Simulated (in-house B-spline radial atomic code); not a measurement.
**Ra⁵⁵⁺: RPA and G0W0 on different mean-field starts**

Question: which mean-field start gives which removal energy for Ra⁵⁵⁺, before and after G0W0?

Method: RPA, second order, AC-SOSEX and G0W0 (contour deformation) on a scalar-relativistic mean field, all electrons; no spin-orbit coupling, Breit or QED terms, no two-electron picture change. Code: an in-house B-spline radial atomic code, version 1.

### Step 1. The system

```
element       : radium (Z = 88)
charge        : +55
electrons     : 33
configuration : [Ar] 3d10 4s2 4p3
Hamiltonian   : scalar-relativistic (spin-free one-electron X2C), finite nucleus
starts        : Hartree-Fock, PBE, exchange-only LDA, CAM-B3LYP
```

The outer shells:

Ra55+
```
[Ar] core
3d [↑↓][↑↓][↑↓][↑↓][↑↓]
4s [↑↓]
4p [↑ ][↑ ][↑ ]
```

### Step 2. Hartree-Fock start

The run's settings:

```ini
Z = 88
electrons = 33.0
configuration = [Ar] 3d10 4s2 4p3
hamiltonian = x2c
method = hf
lmax = 9
rms_radius = 5.7211
spin_polarised = True
box_radius = 1.95
intervals = 59
```

Command:

```sh
python run_gw.py task.json out
```

The settings of every run stand in task.json; they run in order.

From the run's result record (rounded, not every field):

```text
status: converged
energies [hartree]:
  mean_field: -22599.87061
  exx_total: -22599.87061
  exchange: -321.5325682
  rpa: -2.9364708
  rpa_summed: -2.8970974
  direct_second_order: -3.056329
  second_order_exchange: 0.90773825
  sosex: 0.88672623
rpa_by_multipole [hartree]: [-0.610924, -1.1525, -0.483669, -0.315365, -0.157741, -0.0898051, -0.0449652, -0.0252269, -0.011586, -0.00425455, -0.000933562, -0.000126671]
polarisability [bohr^3: independent particles, RPA]: [0.015584, 0.0122364]
gap [hartree]: 13.61362
levels [hartree]:
  - {"name": "4p up", "occ": 1, "e": -126.9652, "sx": -5.459764, "vxc": -5.459764, "sc": -0.05644591, "z": 0.9948537, "qp": -127.023, "tail": -0.001417831}
  - {"name": "4s down", "occ": 1, "e": -137.193, "sx": -4.573138, "vxc": -4.573138, "sc": -0.1984824, "z": 0.9953198, "qp": -137.3928, "tail": -0.001342079}
  - {"name": "4s up", "occ": 1, "e": -139.1035, "sx": -6.490241, "vxc": -6.490241, "sc": 0.6720329, "z": 0.8532988, "qp": -138.4326, "tail": -0.001144093}
  - {"name": "3d down", "occ": 1, "e": -226.3399, "sx": -11.79156, "vxc": -11.79156, "sc": 0.1519806, "z": 0.9965428, "qp": -226.1913, "tail": -0.003392137}
  - {"name": "4p down", "occ": 0, "e": -123.5794, "sx": -2.050863, "vxc": -2.050863, "sc": -0.1543062, "z": 0.9946039, "qp": -123.7351, "tail": -0.001411377}
```

Run time: 3.6 s. Hardware: 1 thread, shared host.

In the record, exx_total is the Hartree-Fock functional on the start's orbitals, rpa_summed the RPA energy up to lmax and rpa the same with the tail beyond it, gap the smallest same-spin excitation energy of the start. For a level, e is the start's value, sx and sc the exchange and correlation self-energies, vxc the start's own term, z the quasi-particle weight, and qp = e + sx − vxc + sc + tail. Deeper levels of weight under 0.85 meet poles of the self-energy and are not shown.

G0W0 moves 4p↑ down by 1.57 eV, to -3456.47 eV.

The largest part of the RPA energy comes from multipole 1 (40 % of the sum).

### Step 3. PBE start

Changes to the settings of step 2:

```diff
@@ -4,3 +4,3 @@
 hamiltonian = x2c
-method = hf
+method = pbe,pbe
 lmax = 9
```

Main fields:

```text
status: converged
energies [hartree]:
  mean_field: -22603.6187
  exx_total: -22599.84058
  exchange: -321.4881261
  rpa: -3.0354922
  rpa_summed: -2.9959127
  direct_second_order: -3.1741013
  second_order_exchange: 0.94376908
  sosex: 0.91859431
rpa_by_multipole [hartree]: [-0.628618, -1.2052, -0.498478, -0.324079, -0.160672, -0.0910583, -0.045402, -0.0254098, -0.0116564, -0.00427713, -0.000937796, -0.000127082]
polarisability [bohr^3: independent particles, RPA]: [0.0186842, 0.0140405]
gap [hartree]: 11.35941
levels [hartree]:
  - {"name": "4p up", "occ": 1, "e": -125.6679, "sx": -5.492292, "vxc": -4.196649, "sc": -0.05609789, "z": 0.9932704, "qp": -127.0211, "tail": -0.001430434}
  - {"name": "4s down", "occ": 1, "e": -136.3289, "sx": -4.617979, "vxc": -3.753722, "sc": -0.2150236, "z": 0.9941396, "qp": -137.4096, "tail": -0.001354829}
  - {"name": "3d down", "occ": 1, "e": -223.0804, "sx": -11.7916, "vxc": -8.532223, "sc": 0.1750519, "z": 0.9886965, "qp": -226.1681, "tail": -0.003378373}
  - {"name": "4p down", "occ": 0, "e": -124.9695, "sx": -2.096624, "vxc": -3.497773, "sc": -0.1719964, "z": 0.992912, "qp": -123.7418, "tail": -0.001432594}
```

Run time: 3.7 s. Hardware: 1 thread, shared host.

The 4p↑ level moves from -3419.60 to -3456.42 eV (weight 0.99).

### Step 4. Exchange-only LDA start

Changes to the settings of step 3:

```diff
@@ -4,3 +4,3 @@
 hamiltonian = x2c
-method = pbe,pbe
+method = lda,
 lmax = 9
```

Main fields:

```text
status: converged
energies [hartree]:
  mean_field: -22583.98771
  exx_total: -22599.83308
  exchange: -321.327778
  rpa: -3.0365732
  rpa_summed: -2.9970032
  direct_second_order: -3.1755154
  second_order_exchange: 0.94400777
  sosex: 0.91876562
rpa_by_multipole [hartree]: [-0.629252, -1.2056, -0.498576, -0.324084, -0.160661, -0.0910361, -0.0453914, -0.025404, -0.0116542, -0.00427638, -0.000937519, -0.000127014]
polarisability [bohr^3: independent particles, RPA]: [0.0187345, 0.014069]
gap [hartree]: 11.32404
levels [hartree]:
  - {"name": "4p up", "occ": 1, "e": -125.5605, "sx": -5.494184, "vxc": -4.084785, "sc": -0.05532227, "z": 0.9932409, "qp": -127.0267, "tail": -0.00143066}
  - {"name": "4s down", "occ": 1, "e": -136.201, "sx": -4.621306, "vxc": -3.621228, "sc": -0.2144635, "z": 0.9941624, "qp": -137.4169, "tail": -0.001355484}
  - {"name": "3d down", "occ": 1, "e": -222.9165, "sx": -11.78969, "vxc": -8.345398, "sc": 0.1746363, "z": 0.9853769, "qp": -226.1895, "tail": -0.003365718}
  - {"name": "4p down", "occ": 0, "e": -124.8769, "sx": -2.100775, "vxc": -3.403335, "sc": -0.1715984, "z": 0.9929122, "qp": -123.7474, "tail": -0.00143391}
```

It took 3.7 s on 1 thread, shared host.

G0W0 moves 4p↑ down by 39.9 eV, to -3456.57 eV.

### Step 5. CAM-B3LYP start

Changes to the settings of step 4:

```diff
@@ -4,3 +4,3 @@
 hamiltonian = x2c
-method = lda,
+method = camb3lyp
 lmax = 9
```

Main fields:

```text
status: converged
energies [hartree]:
  mean_field: -22604.70899
  exx_total: -22599.84945
  exchange: -321.5059272
  rpa: -3.0116505
  rpa_summed: -2.9721163
  direct_second_order: -3.1450606
  second_order_exchange: 0.93456699
  sosex: 0.91059669
rpa_by_multipole [hartree]: [-0.625038, -1.19162, -0.494994, -0.322008, -0.160019, -0.0907827, -0.0453068, -0.0253699, -0.0116411, -0.00427222, -0.000936854, -0.000126979]
polarisability [bohr^3: independent particles, RPA]: [0.0177547, 0.0135134]
gap [hartree]: 11.95921
levels [hartree]:
  - {"name": "4p up", "occ": 1, "e": -126.0135, "sx": -5.487171, "vxc": -4.537874, "sc": -0.05634118, "z": 0.9937325, "qp": -127.0206, "tail": -0.001428627}
  - {"name": "4s down", "occ": 1, "e": -136.6167, "sx": -4.610827, "vxc": -4.035318, "sc": -0.2108276, "z": 0.9944663, "qp": -137.4044, "tail": -0.001352917}
  - {"name": "3d down", "occ": 1, "e": -223.8054, "sx": -11.79165, "vxc": -9.2599, "sc": 0.1689668, "z": 0.9956409, "qp": -226.1716, "tail": -0.003401032}
  - {"name": "4p down", "occ": 0, "e": -124.6575, "sx": -2.088865, "vxc": -3.175894, "sc": -0.167662, "z": 0.9933974, "qp": -123.7395, "tail": -0.00142915}
```

Run time: 4 s. Hardware: 1 thread, shared host.

G0W0 moves 4p↑ down by 27.4 eV, to -3456.41 eV.

### Step 6. The members side by side

```csv
start,level,mean field (eV),G0W0 (eV),weight,RPA (hartree),RPA+SOSEX (hartree),α RPA (bohr³),time,miss (eV)
Hartree-Fock,4p↑,-3454.90,-3456.47,0.995,-2.93647,-2.04974,0.01224,3.6 s,+88.5
PBE,4p↑,-3419.60,-3456.42,0.993,-3.03549,-2.11690,0.01404,3.7 s,+88.4
exchange-only LDA,4p↑,-3416.68,-3456.57,0.993,-3.03657,-2.11781,0.01407,3.7 s,+88.6
CAM-B3LYP,4p↑,-3429.00,-3456.41,0.994,-3.01165,-2.10105,0.01351,4 s,+88.4
```

The miss is the G0W0 removal energy (the level with its sign changed) less the tabulated theoretical ionisation energy, 3368.0 ± 5 eV. Times are single runs on a shared host.

### Step 7. Outcome

| quantity | value |
| --- | --- |
| highest level, mean field (range over the runs) | -3454.90 to -3416.68 eV |
| highest level, G0W0 (range over the runs) | -3456.57 to -3456.41 eV |
| RPA correlation energy | -3.037 to -2.936 hartree |
| RPA+SOSEX | -2.1178 to -2.0497 hartree |
| tabulated theoretical ionisation energy (4p shell) | 3368.0 ± 5 eV (NIST Atomic Spectra Database, ionization energies) |
| G0W0 removal energy less that value | +88.4 to +88.6 eV |

In words: Across the starts the mean-field level varies by 38.2 eV and the G0W0 level by 0.17 eV (0.43 % as much). Starts without exact exchange bind the level too weakly, through self-interaction, and G0W0 pulls it down by 37 to 40 eV. RPA gives the most correlation on exchange-only LDA and the least on Hartree-Fock (3.3 % apart); over the runs it loosely follows the gap of the start, as smaller excitation energies give more correlation. The tabulated theoretical ionisation energy is 3368.0 ± 5 eV. G0W0 is off by about +88.4 eV (+2.6 %) in every run shown, whatever the start. Spin-orbit coupling is left out: in so heavy and highly charged an ion the half-filled shell is really jj-coupled, so the high-spin state computed here is a model and the comparison is rough. Read as a removal energy, the bare PBE level is off by +51.6 eV (+1.5 %), nearer than G0W0, but by cancellation: self-interaction lowers its value while this Hamiltonian leaves the G0W0 value too high. Spin-orbit coupling, which splits the 4p shell strongly in so heavy an element, is left out.
